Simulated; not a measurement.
**TiO2: a test of stability by relaxation**

Aim: for TiO2, disturb the structure and relax it again.

Program: an electronic-structure code. Level of theory: DFT PBE, scalar-relativistic, plane waves, PAW. These are calculated values, not measurements.

3 further runs of the same task are left out: 1 that didn't finish, 2 set aside as unsound or not needed.

## 1. The system as given

The structure is tetragonal, space group I4_1/amd (No. 141). Conventional cell: a = 3.799 Å, b = 3.799 Å, c = 9.697 Å, α = 90.00°, β = 90.00°, γ = 90.00°. Ti (site symmetry -4m2) is surrounded by 6 O at 1.95 to 2.00 Å. O (site symmetry 2mm) has 3 Ti at 1.95 to 2.00 Å in its first shell of neighbours.

As a file:

```
Ti O
1.0
    -1.89961    1.89961    4.84845
     1.89961   -1.89961    4.84845
     1.89961    1.89961   -4.84845
Ti O
2 4
Cartesian
  0.0000 0.0000 0.0000
  0.0000 1.8996 2.4242
  0.0000 0.0000 2.0025
  0.0000 1.8996 4.4267
  0.0000 1.8996 0.4217
  0.0000 0.0000 7.6944
```

It is the result of an earlier relaxation at this level (volume 11.66 Å³/atom; gap on the mesh: 2.13 eV).

## 2. The reference cell

Reference values: F = -7277.5000 eV; pressure 0.02 GPa; largest force 0.001 eV/Å; gap on the mesh 2.16 eV. It was computed beforehand with the settings of the runs below.

## 3. The disturbance

All atoms moved at random, sigma 0.15 Å a component. Displacements in the unstrained cell, with the mean shift removed:

```
atom  ux (Å)  uy (Å)  uz (Å)
 Ti1   0.340   0.012   0.025
 Ti2  -0.213  -0.054   0.212
  O3  -0.195   0.164  -0.016
  O4  -0.005   0.028  -0.154
  O5  -0.043  -0.156   0.047
  O6   0.117   0.005  -0.115
```

## 4. Single point of the disturbed structure

Contents of input.yaml:

```yaml
crystal:
  lattice:
    - [-1.8996112667, 1.8996112667, 4.8484484782]
    - [1.8996112667, -1.8996112667, 4.8484484782]
    - [1.8996112667, 1.8996112667, -4.8484484782]
  atoms:
    - { symbol: Ti, position: [0.0058595461, 0.0920555394, 0.092655458] }
    - { symbol: Ti, position: [0.7577566302, 0.2157329267, 0.4297198944] }
    - { symbol: O, position: [0.2480235459, 0.1536240396, -0.0081160343] }
    - { symbol: O, position: [0.9479340501, 0.4391807714, 0.5059257455] }
    - { symbol: O, position: [0.5073763338, 0.0371025272, 0.4477290323] }
    - { symbol: O, position: [0.7830498939, 0.8123041956, 0.0320859041] }
basis:
  ecutwfc: 420
kpoints:
  mp_grid: { grid: [8, 8, 8] }
hamiltonian:
  xc: pbe
scf:
  occupations: { method: gaussian, width: 0.05 }
output:
  forces: true
  stress: true
  eigenvalues: true
```

The run is started by

```sh
$ dft run input.yaml --threads 2 --pin off --max-ram 5120MiB --backend cpu --events-out ev --progress --plain --runs-dir out
```

Log (excerpt; [...] marks lines left out):

```text
Warning: RAYON_NUM_THREADS=2 ignored (pool sized by the plan → 2); use --threads N
[...]
Pseudopotentials: kind: paw
Pseudopotential: Ti, paw, valence charge 12, recommended cutoff 420 eV (normal), Ti.paw
Pseudopotential: O, paw, valence charge 6, recommended cutoff 420 eV (normal), O.paw
Functional definition: PBE
[...]
Crystal: 6 atoms, lattice volume = 69.983 Å³
Basis set: ecut = 420 eV, 1365 PW (Γ), FFT grids on a1+a3, a2+a3, a3, exchange–correlation on 54×54×80 points (8 copies of the dense FFT grid, shifted against one another)
Bands: 30, of which v1, the nominal top of the filled ones, is band 24 counted from 1 (23 counted from 0)
Symmetry: 1 space group operations
[...]
SCF converged after 9 iterations
Free energy (F): -7273.911873 eV
[...]
E sigma→0 (E₀):  -7273.911873 eV
Fermi energy:    8.442310 eV
[...]
--- Forces (eV/Å), atoms counted from 1 ---
  atom   1  Ti    -6.90775928     0.23048886     3.84609909
  atom   2  Ti     7.06960003     0.99442743   -10.69959676
  atom   3  O      1.37498574    -4.47865956     0.26894254
  atom   4  O      5.67892890    -0.01568419     6.71770363
  atom   5  O      1.09325610     2.58593452    -2.10238347
  atom   6  O     -8.30868288     0.68340901     1.96934798
[...]
--- Stress (GPa, compression-positive) ---
       54.335058      -0.602419      -8.492202
       -0.602420       0.797705      -2.482568
       -8.492199      -2.482570      36.506758
  P = ⅓ Tr σ = 30.5465 GPa (305.465 kbar)
--- Band table (eV; the first three rows and the last of 260) ---
[...]
```

Wall time 11 s (2 threads of Intel Xeon 6975P-C (Granite Rapids), shared host); peak memory 0.69 GiB.

## 5. Relaxation of the disturbed structure

input.yaml, as its differences from that of step 4:

```diff
@@ -24 +24,6 @@
   eigenvalues: true
+relax:
+  adjacent_minimum: "off"
+  f_tol: 0.01
+  max_steps: 80
+  cell: { stress_tol: 0.1 }
```

The run is started by

```sh
$ dft run input.yaml --threads 2 --pin off --max-ram 5120MiB --backend cpu --events-out ev --progress --plain --runs-dir out
```

Log:

```text
Warning: RAYON_NUM_THREADS=2 ignored (pool sized by the plan → 2); use --threads N
basis.fft_grid_basis auto: the FFT boxes are laid along the combinations [[1, 0, 1], [0, 1, 1], [0, 0, 1]] of the cell's own vectors, 3.799, 3.799 and 5.543 Å long. The dense box has 27×27×40 points. Along the cell's own vectors, as sized, it would have 40×40×40, 2.19 times as many. basis.fft_grid_basis: typed keeps the cell's own vectors: state it where this run's energies or levels are differenced outside the engine with another run's, or held beside a run that keeps those vectors.
Engine: dft, x86_64-unknown-linux-gnu
Pseudopotentials: kind: paw
Pseudopotential: Ti, paw, valence charge 12, recommended cutoff 420 eV (normal), Ti.paw
Pseudopotential: O, paw, valence charge 6, recommended cutoff 420 eV (normal), O.paw
Functional definition: PBE
  parameter kappa = 0.804
  parameter beta = 0.06672455060314922
  exchange = pbe_x(kappa = kappa, mu = beta*pi^2/3)
  correlation = pbe_c(beta = beta)
Crystal: 6 atoms, lattice volume = 69.983 Å³
Basis set: ecut = 420 eV, 1365 PW (Γ), FFT grids on a1+a3, a2+a3, a3, exchange–correlation on 54×54×80 points (8 copies of the dense FFT grid, shifted against one another)
Bands: 30, of which v1, the nominal top of the filled ones, is band 24 counted from 1 (23 counted from 0)
Symmetry: 1 space group operations
Space group: P1 (ITA 1), of the structure as read, at distance tolerance 4.1e-5 Å
k-points: 260 of 512 (time reversal used)
Non-local potential: Ti, projectors of the file, l = 0: 3, l = 1: 2, l = 2: 3, l = 3: 1
Non-local potential: O, projectors of the file, l = 0: 2, l = 1: 2, l = 2: 1
PAW form: soft (Blöchl's): semilocal exchange-correlation on the pseudo side does not see the compensation charge
PAW one-centre angular grid: Ti, 590 points (default); XC on 64 Gauss nodes
PAW one-centre angular grid: O, 110 points (default); XC on 64 Gauss nodes
Initial density: superposition of atomic densities (neutral atoms: chi_scale 0, normalization atom), corrected by the library's trained network
Initial wavefunctions: pseudopotential atomic-orbital guess
Functional: x = pbe(κ = 0.804, μ = 0.2195149727645171), c = pbe(β = 0.06672455060314922)
SCF iter   1: F=—  HF=-7273.914181 eV  |F-HF|=—  |Δ(HF+E_count)|=         —  Δρ=7.34e-3  dr2=2.49e-2  ethr=1.77e-3  ⟨swp⟩=5.2  Hψ=32827  notcnv=0
preconditioner: auto → Resta (q_TF=auto, 2.562 Å⁻¹)  ε∞=6.9  [insulator: Δε(μ)=2.262 eV  Ē_g=10.319 eV  σ=0.050 eV  W_gap=1.00  n_scr=22 (ndim 8)  ℏωp=25.1 eV  f_vac=0.110  D(μ)=0.00/eV (n_scr^D=0)  ε∞_Penn≈6.9]
SCF iter   2: F=—  HF=-7273.911629 eV  |F-HF|=—  |Δ(HF+E_count)|=   2.55e-3  Δρ=3.74e-3  dr2=4.24e-3  ethr=5.19e-5  ⟨swp⟩=2.3  Hψ=13693  notcnv=0  defer=391
SCF iter   3: F=—  HF=-7273.911693 eV  |F-HF|=—  |Δ(HF+E_count)|=   6.38e-5  Δρ=1.79e-3  dr2=1.24e-3  ethr=8.84e-6  ⟨swp⟩=2.0  Hψ=11560  notcnv=0  defer=391
SCF iter   4: F=—  HF=-7273.911900 eV  |F-HF|=—  |Δ(HF+E_count)|=   2.07e-4  Δρ=3.68e-4  dr2=9.40e-5  ethr=2.58e-6  ⟨swp⟩=2.0  Hψ=10897  notcnv=0  defer=391
SCF iter   5: F=—  HF=-7273.911866 eV  |F-HF|=—  |Δ(HF+E_count)|=   3.37e-5  Δρ=2.26e-4  dr2=3.04e-5  ethr=1.96e-7  ⟨swp⟩=2.0  Hψ=10789  notcnv=0  defer=391
SCF iter   6: F=—  HF=-7273.911872 eV  |F-HF|=—  |Δ(HF+E_count)|=   5.06e-6  Δρ=9.78e-5  dr2=6.48e-6  ethr=6.34e-8  ⟨swp⟩=2.0  Hψ=10843  notcnv=0  defer=391
SCF iter   7: F=—  HF=-7273.911872 eV  |F-HF|=—  |Δ(HF+E_count)|=   8.79e-7  Δρ=4.38e-5  dr2=1.33e-6  ethr=1.35e-8  ⟨swp⟩=2.0  Hψ=11091  notcnv=0  defer=391
SCF iter   8: F=—  HF=-7273.911873 eV  |F-HF|=—  |Δ(HF+E_count)|=   4.47e-7  Δρ=1.45e-5  dr2=1.62e-7  ethr=2.77e-9  ⟨swp⟩=2.0  Hψ=10507  notcnv=0  defer=391
SCF iter   9: F=-7273.911873 eV  HF=-7273.911873 eV  |F-HF|=1.75e-8  |Δ(HF+E_count)|=   1.85e-7  Δρ=9.62e-6  dr2=6.36e-8  ethr=2.08e-10  ⟨swp⟩=8.7  Hψ=29886  notcnv=0
SCF 1 converged in 9 iterations: F = -7273.911873 eV  dr2 = 6.36e-8
relax step   1: F+E_penalty+E_count = -7273.91187303 eV  Δ(F+E_penalty+E_count) = +0.000e0 eV  max|allowed force component| = 1.070e1 eV/Å  Δτ_max = 0.0000 Å  P = +30.547 GPa  Ω = 69.983 Å³  (9 SCF iters, dr2 threshold 1.00e-7 eV, accepted)
Crystal: 6 atoms, lattice volume = 72.134 Å³
Basis set: ecut = 420 eV, 1415 PW (Γ), FFT grids on a1+a3, a2+a3, a3, exchange–correlation on 54×54×80 points (8 copies of the dense FFT grid, shifted against one another)
Initial density: handed on by an earlier stage of this run
Initial wavefunctions: those handed on with the density
iter 1 solved again at ethr=1.12e-3 eV; its pass at ethr=3.10e-3 eV (dr2=5.39e-1 eV) is discarded
SCF iter   1: F=—  HF=-7276.540507 eV  |F-HF|=—  |Δ(HF+E_count)|=         —  Δρ=2.99e-2  dr2=5.37e-1  ethr=1.12e-3  ⟨swp⟩=1.0  Hψ=49718  notcnv=0
preconditioner: auto → Resta (q_TF=auto, 2.549 Å⁻¹)  ε∞=6.9  [insulator: Δε(μ)=2.560 eV  Ē_g=10.165 eV  σ=0.050 eV  W_gap=1.00  n_scr=20 (ndim 8)  ℏωp=24.7 eV  f_vac=0.123  D(μ)=0.00/eV (n_scr^D=0)  ε∞_Penn≈6.9]
SCF iter   2: F=—  HF=-7276.450102 eV  |F-HF|=—  |Δ(HF+E_count)|=   9.04e-2  Δρ=1.36e-2  dr2=7.79e-2  ethr=1.12e-3  ⟨swp⟩=3.2  Hψ=15443  notcnv=0  defer=62
SCF iter   3: F=—  HF=-7276.441040 eV  |F-HF|=—  |Δ(HF+E_count)|=   9.06e-3  Δρ=6.74e-3  dr2=2.50e-2  ethr=1.62e-4  ⟨swp⟩=2.5  Hψ=13496  notcnv=0  defer=309
SCF iter   4: F=—  HF=-7276.439328 eV  |F-HF|=—  |Δ(HF+E_count)|=   1.71e-3  Δρ=2.88e-3  dr2=5.73e-3  ethr=5.21e-5  ⟨swp⟩=2.0  Hψ=11865  notcnv=0  defer=309
SCF iter   5: F=—  HF=-7276.438793 eV  |F-HF|=—  |Δ(HF+E_count)|=   5.35e-4  Δρ=9.86e-4  dr2=8.05e-4  ethr=1.19e-5  ⟨swp⟩=2.0  Hψ=12722  notcnv=0  defer=309
SCF iter   6: F=—  HF=-7276.438952 eV  |F-HF|=—  |Δ(HF+E_count)|=   1.59e-4  Δρ=4.52e-4  dr2=1.59e-4  ethr=1.68e-6  ⟨swp⟩=2.0  Hψ=10391  notcnv=0  defer=309
SCF iter   7: F=—  HF=-7276.438989 eV  |F-HF|=—  |Δ(HF+E_count)|=   3.68e-5  Δρ=2.15e-4  dr2=3.41e-5  ethr=3.31e-7  ⟨swp⟩=2.0  Hψ=10975  notcnv=0  defer=309
SCF iter   8: F=—  HF=-7276.439011 eV  |F-HF|=—  |Δ(HF+E_count)|=   2.17e-5  Δρ=1.31e-4  dr2=1.29e-5  ethr=7.10e-8  ⟨swp⟩=2.0  Hψ=10936  notcnv=0  defer=309
SCF iter   9: F=—  HF=-7276.439013 eV  |F-HF|=—  |Δ(HF+E_count)|=   2.85e-6  Δρ=3.58e-5  dr2=8.99e-7  ethr=2.68e-8  ⟨swp⟩=2.0  Hψ=10608  notcnv=0  defer=309
SCF iter  10: F=-7276.439015 eV  HF=-7276.439015 eV  |F-HF|=1.16e-7  |Δ(HF+E_count)|=   1.54e-6  Δρ=1.27e-5  dr2=1.18e-7  ethr=1.25e-9  ⟨swp⟩=8.9  Hψ=31745  notcnv=0
SCF 2 converged in 10 iterations: F = -7276.439015 eV  dr2 = 1.18e-7
relax step   2: F+E_penalty+E_count = -7276.43901513 eV  Δ(F+E_penalty+E_count) = -2.527e0 eV  max|allowed force component| = 4.646e0 eV/Å  Δτ_max = 0.1957 Å  P = +9.542 GPa  Ω = 72.134 Å³  energy of the carried Pulay correction = -8.938e-3 eV  (10 SCF iters, dr2 threshold 6.00e-7 eV, accepted)
Crystal: 6 atoms, lattice volume = 67.511 Å³
Basis set: ecut = 420 eV, 1299 PW (Γ), FFT grids on a1+a3, a2+a3, a3, exchange–correlation on 54×54×80 points (8 copies of the dense FFT grid, shifted against one another)
iter 1 solved again at ethr=1.54e-3 eV; its pass at ethr=3.10e-3 eV (dr2=7.38e-1 eV) is discarded
SCF iter   1: F=—  HF=-7277.551835 eV  |F-HF|=—  |Δ(HF+E_count)|=         —  Δρ=3.49e-2  dr2=7.37e-1  ethr=1.54e-3  ⟨swp⟩=1.0  Hψ=51032  notcnv=0
preconditioner: auto → none  [insulator: Δε(μ)=2.500 eV  Ē_g=10.074 eV  σ=0.050 eV  W_gap=1.00  n_scr=16 (ndim 8)  ℏωp=25.6 eV  f_vac=0.088  D(μ)=0.00/eV (n_scr^D=0)  ε∞_Penn≈7.4]
SCF iter   2: F=—  HF=-7277.499394 eV  |F-HF|=—  |Δ(HF+E_count)|=   5.24e-2  Δρ=3.38e-2  dr2=8.03e-1  ethr=1.53e-3  ⟨swp⟩=3.0  Hψ=16446  notcnv=0
SCF iter   3: F=—  HF=-7277.371418 eV  |F-HF|=—  |Δ(HF+E_count)|=   1.28e-1  Δρ=1.30e-2  dr2=7.74e-2  ethr=1.53e-3  ⟨swp⟩=2.7  Hψ=14839  notcnv=0  defer=247
SCF iter   4: F=—  HF=-7277.361365 eV  |F-HF|=—  |Δ(HF+E_count)|=   1.01e-2  Δρ=4.83e-3  dr2=6.06e-3  ethr=1.61e-4  ⟨swp⟩=2.2  Hψ=11543  notcnv=0  defer=387
SCF iter   5: F=—  HF=-7277.362756 eV  |F-HF|=—  |Δ(HF+E_count)|=   1.39e-3  Δρ=2.28e-3  dr2=3.11e-3  ethr=1.26e-5  ⟨swp⟩=2.1  Hψ=12304  notcnv=0  defer=387
SCF iter   6: F=—  HF=-7277.362341 eV  |F-HF|=—  |Δ(HF+E_count)|=   4.15e-4  Δρ=5.73e-4  dr2=8.17e-5  ethr=6.48e-6  ⟨swp⟩=2.0  Hψ=10509  notcnv=0  defer=386
SCF iter   7: F=—  HF=-7277.362291 eV  |F-HF|=—  |Δ(HF+E_count)|=   4.97e-5  Δρ=2.16e-4  dr2=2.94e-5  ethr=1.70e-7  ⟨swp⟩=2.3  Hψ=12875  notcnv=0  defer=386
SCF iter   8: F=—  HF=-7277.362288 eV  |F-HF|=—  |Δ(HF+E_count)|=   3.18e-6  Δρ=9.30e-5  dr2=5.88e-6  ethr=6.13e-8  ⟨swp⟩=2.0  Hψ=10580  notcnv=0  defer=386
SCF iter   9: F=-7277.362287 eV  HF=-7277.362287 eV  |F-HF|=2.65e-8  |Δ(HF+E_count)|=   7.57e-7  Δρ=2.05e-5  dr2=1.85e-7  ethr=1.25e-9  ⟨swp⟩=8.3  Hψ=34887  notcnv=0
SCF 3 converged in 9 iterations: F = -7277.362287 eV  dr2 = 1.85e-7
relax step   3: F+E_penalty+E_count = -7277.36228703 eV  Δ(F+E_penalty+E_count) = -9.233e-1 eV  max|allowed force component| = 1.028e0 eV/Å  Δτ_max = 0.2000 Å  P = +9.543 GPa  Ω = 67.511 Å³  energy of the carried Pulay correction = +1.061e-2 eV  (9 SCF iters, dr2 threshold 6.00e-7 eV, accepted)
[... 14 lines left out ...]
relax step   4: F+E_penalty+E_count = -7277.49490098 eV  Δ(F+E_penalty+E_count) = -1.326e-1 eV  max|allowed force component| = 1.185e-1 eV/Å  Δτ_max = 0.1355 Å  P = +0.313 GPa  Ω = 70.117 Å³  energy of the carried Pulay correction = -5.662e-4 eV  (9 SCF iters, dr2 threshold 6.00e-7 eV, accepted)
[... 10 lines left out ...]
relax step   5: F+E_penalty+E_count = -7277.49989762 eV  Δ(F+E_penalty+E_count) = -4.997e-3 eV  max|allowed force component| = 1.397e-2 eV/Å  Δτ_max = 0.0182 Å  P = +0.004 GPa  Ω = 70.004 Å³  energy of the carried Pulay correction = -8.868e-5 eV  (6 SCF iters, dr2 threshold 6.00e-7 eV, accepted)
[... 10 lines left out ...]
relax step   6: F+E_penalty+E_count = -7277.49997719 eV  Δ(F+E_penalty+E_count) = -7.958e-5 eV  max|allowed force component| = 2.037e-3 eV/Å  Δτ_max = 0.0016 Å  P = +0.002 GPa  Ω = 69.996 Å³  energy of the carried Pulay correction = -5.376e-5 eV  (6 SCF iters, dr2 threshold 5.32e-8 eV, accepted)
Initial wavefunctions: pseudopotential atomic-orbital guess (no wavefunctions were taken with the density)
iter 1 solved again at ethr=6.10e-9 eV; its pass at ethr=3.10e-3 eV (dr2=2.93e-6 eV) is discarded
SCF iter   1: F=—  HF=-7277.500188 eV  |F-HF|=—  |Δ(HF+E_count)|=         —  Δρ=7.31e-6  dr2=1.54e-8  ethr=6.10e-9  ⟨swp⟩=3.9  Hψ=56501  notcnv=0
SCF iter   2: F=—  HF=-7277.500000 eV  |F-HF|=—  |Δ(HF+E_count)|=   1.89e-4  Δρ=5.58e-6  dr2=1.85e-8  ethr=3.21e-11  ⟨swp⟩=3.4  Hψ=18675  notcnv=0
SCF iter   3: F=—  HF=-7277.500000 eV  |F-HF|=—  |Δ(HF+E_count)|=   1.31e-9  Δρ=2.69e-6  dr2=2.92e-9  ethr=3.21e-11  ⟨swp⟩=2.0  Hψ=9898  notcnv=0
SCF iter   4: F=—  HF=-7277.500000 eV  |F-HF|=—  |Δ(HF+E_count)|=   1.79e-9  Δρ=1.12e-6  dr2=1.02e-9  ethr=6.08e-12  ⟨swp⟩=1.1  Hψ=7892  notcnv=0
SCF iter   5: F=—  HF=-7277.500000 eV  |F-HF|=—  |Δ(HF+E_count)|=  5.05e-10  Δρ=1.02e-6  dr2=4.21e-10  ethr=2.12e-12  ⟨swp⟩=2.0  Hψ=11960  notcnv=0
SCF iter   6: F=-7277.500000 eV  HF=-7277.500000 eV  |F-HF|=6.73e-11  |Δ(HF+E_count)|=  4.00e-11  Δρ=7.80e-7  dr2=2.20e-10  ethr=1.00e-12  ⟨swp⟩=4.5  Hψ=26454  notcnv=0
SCF 7 converged in 6 iterations: F = -7277.500000 eV  dr2 = 2.20e-10
relax step   7: F+E_penalty+E_count = -7277.49999957 eV  Δ(F+E_penalty+E_count) = -2.238e-5 eV  max|allowed force component| = 2.024e-3 eV/Å  Δτ_max = 0.0000 Å  P = -0.004 GPa  Ω = 69.996 Å³  stress off target by 2.75e-2 GPa  SCF on the basis re-selected at this cell (its energy is not comparable with the rows above)  (6 SCF iters)
basis re-selected at this cell: Δ(F+E_penalty+E_count) = -2.238e-5 eV, ΔP = -0.006 GPa vs the last step (what re-selecting the basis moved, of the pressure what is left beyond the Pulay correction that the steps carried, after the strain that the cell walked since its last selection, with what the two solves' SCF thresholds leave and, on support functions, any second-order correction that the steps lacked; it is no measure of the basis error at this ecutwfc). This SCF's stress stands 2.75e-2 GPa from its target on what of the cell is left free (relax.cell.stress_tol is 1.00e-1 GPa) and its largest allowed force component is 2.02e-3 eV/Å (relax.f_tol is 1.00e-2 eV/Å): within both
SCF converged after 6 iterations
Free energy (F): -7277.500000 eV
Harris-Foulkes:  -7277.500000 eV  (|F-HF|=6.73e-11)
Internal energy: -7277.500000 eV  (E = F + TS)
E sigma→0 (E₀):  -7277.500000 eV
Fermi energy:    8.019685 eV
--- Per-component energies (eV) ---
  E_band       = -471.337445
  E_kinetic    = 1244.853026
  E_local      = -3616.315427  (includes V_loc(G=0)·N_el)
  E_nonlocal   = 196.373836
  E_hartree    = 1401.145172
  E_xc         = -492.098320
  E_vxc        = -623.118551  (∫ρ·V_xc dr)
  E_paw        = -2721.732434  (= ΣΔE_a)
  E_vpaw       = -475.430987  (= ΣTr[D̂ρ^β])
  E_aug_tail   = 0.010156  (compensation charges beyond the density's cutoff)
  E_ewald      = -3289.736008
  E_smearing   = -0.000000  (= −TS)
  E_closure    = 0.000000  (closes the sum)
  Σ components = -7277.500000   (vs F -7277.500000, Δ=0.00e0)
--- Forces (eV/Å), atoms counted from 1 ---
  atom   1  Ti    -0.00015337     0.00060339    -0.00035505
  atom   2  Ti    -0.00007069    -0.00087344     0.00068290
  atom   3  O      0.00032484     0.00091892     0.00170472
  atom   4  O     -0.00009227    -0.00032824     0.00158081
  atom   5  O     -0.00024242    -0.00052253    -0.00202440
  atom   6  O      0.00023238     0.00020343    -0.00158901
  max |Σ_I F_I| component: 1.54e-6 eV/Å
--- Stress (GPa, compression-positive) ---
       -0.019090       0.000054      -0.002642
        0.000054      -0.020295       0.000442
       -0.002642       0.000441       0.027339
  P = ⅓ Tr σ = -0.0040 GPa (-0.040 kbar)
--- Band table (eV; the first three rows and the last of 260) ---
  k-point 0: bands = ["-49.4303", "-49.3785", "-25.8706", "-25.6542", "-25.6542", "-25.5922", "-25.5922", "-25.5156", "-10.5828", "-9.5628", "-9.4899", "-9.1087", "3.0906", "3.1943", "3.1945", "3.5979", "4.9828", "4.9828", "5.0099", "6.1803", "6.1806", "6.1891", "6.5530", "6.5532", "9.0981", "9.7659", "10.9549", "10.9555", "10.9603", "10.9608"]
  k-point 1: bands = ["-49.4278", "-49.3800", "-25.8688", "-25.6790", "-25.6630", "-25.6065", "-25.5926", "-25.5117", "-10.4404", "-9.4794", "-9.4301", "-9.0723", "2.9053", "3.0307", "3.0719", "3.6254", "4.6962", "5.0899", "5.1555", "5.8690", "5.8762", "5.8909", "6.2660", "6.7097", "9.6863", "9.8466", "10.3893", "10.6801", "10.7271", "10.9061"]
  k-point 2: bands = ["-49.4208", "-49.3842", "-25.8641", "-25.7337", "-25.6830", "-25.6412", "-25.5890", "-25.5124", "-10.0666", "-9.2926", "-9.2748", "-8.9895", "2.4753", "2.7327", "3.0022", "3.8099", "4.2037", "4.5220", "4.6913", "5.0160", "5.2330", "6.0172", "6.3991", "6.7740", "9.8696", "10.0422", "10.4338", "10.6079", "10.6802", "11.1920"]
  k-point 259: bands = ["-49.4045", "-49.4045", "-25.6960", "-25.6959", "-25.6747", "-25.6746", "-25.5715", "-25.5715", "-10.0381", "-10.0379", "-9.3565", "-9.3562", "3.2717", "3.2720", "3.3431", "3.3433", "5.0040", "5.0042", "5.6431", "5.6433", "5.7395", "5.7398", "6.8716", "6.8717", "9.4212", "9.4213", "10.6823", "10.6828", "11.2424", "11.2430"]
--- Relaxed structure (6 steps of the walk, 6 accepted, 1 SCFs on fresh bases) ---
  F+E_penalty+E_count = -7277.49999957 eV   max|allowed force component| = 2.024e-3 eV/Å   (the final SCF, on the basis selected at the relaxed cell)
  cell:  # Å, volume = 69.9957 Å³
    - [-1.899554128156352, 1.8996081835376732, 4.849408437655626]
    - [1.8995637304723245, -1.8996537050790225, 4.8494300350596]
    - [1.8995523995763741, 1.8996519764990447, -4.849426272893685]
  atoms:
    - { symbol: Ti, position: [-7.922884241145335e-5, 1.45967086174512e-5, -7.409400965536853e-5] }
    - { symbol: Ti, position: [0.7500894196417585, 0.2499945173992396, 0.5001004386351477] }
    - { symbol: O, position: [0.20644677086294716, 0.20641838463606763, -6.398017346685165e-5] }
    - { symbol: O, position: [0.9565183993359871, 0.45647139524098596, 0.500055941771409] }
    - { symbol: O, position: [0.5435428786556189, 0.04357768523743105, 0.500044209557899] }
    - { symbol: O, position: [0.7934817603461, 0.7935234206776585, -6.251578133326501e-5] }
```

Run time: 1.7 min. Hardware: 2 threads of Intel Xeon 6975P-C (Granite Rapids), shared host; peak memory 0.73 GiB.

Relaxation path:

```
step  E - E(step 1) (eV/cell)  largest force component (eV/Å)  pressure (GPa)  volume (Å³)
   1                   0.0000                         10.6996           30.55        69.98
   2                  -2.5271                          4.6459            9.54        72.13
   3                  -3.4504                          1.0279            9.54        67.51
   4                  -3.5830                          0.1185            0.31        70.12
   5                  -3.5880                          0.0140            0.00        70.00
   6                  -3.5881                          0.0020            0.00        70.00
   7                  -3.5881                          0.0020            0.00        70.00
```

Step 1 is the start. Step 7 repeats the geometry before it on a plane-wave basis chosen anew for that cell, so its energy need not be comparable with the rows above.

|  | before | after | change |
| --- | --- | --- | --- |
| a (Å) | 5.543 | 5.544 | 0.0 % |
| b (Å) | 5.543 | 5.544 | 0.0 % |
| c (Å) | 5.543 | 5.544 | 0.0 % |
| γ (°) | 57.98 | 57.97 | 0.0 % |
| volume (Å³/atom) | 11.66 | 11.67 | 0.0 % |
| shortest distance (Å) | 1.574 | 1.946 | +23.6 % |
| space group (0.01 Å) | P1 | I4_1/amd | changed |

(Part 1 of 3 ends here.)
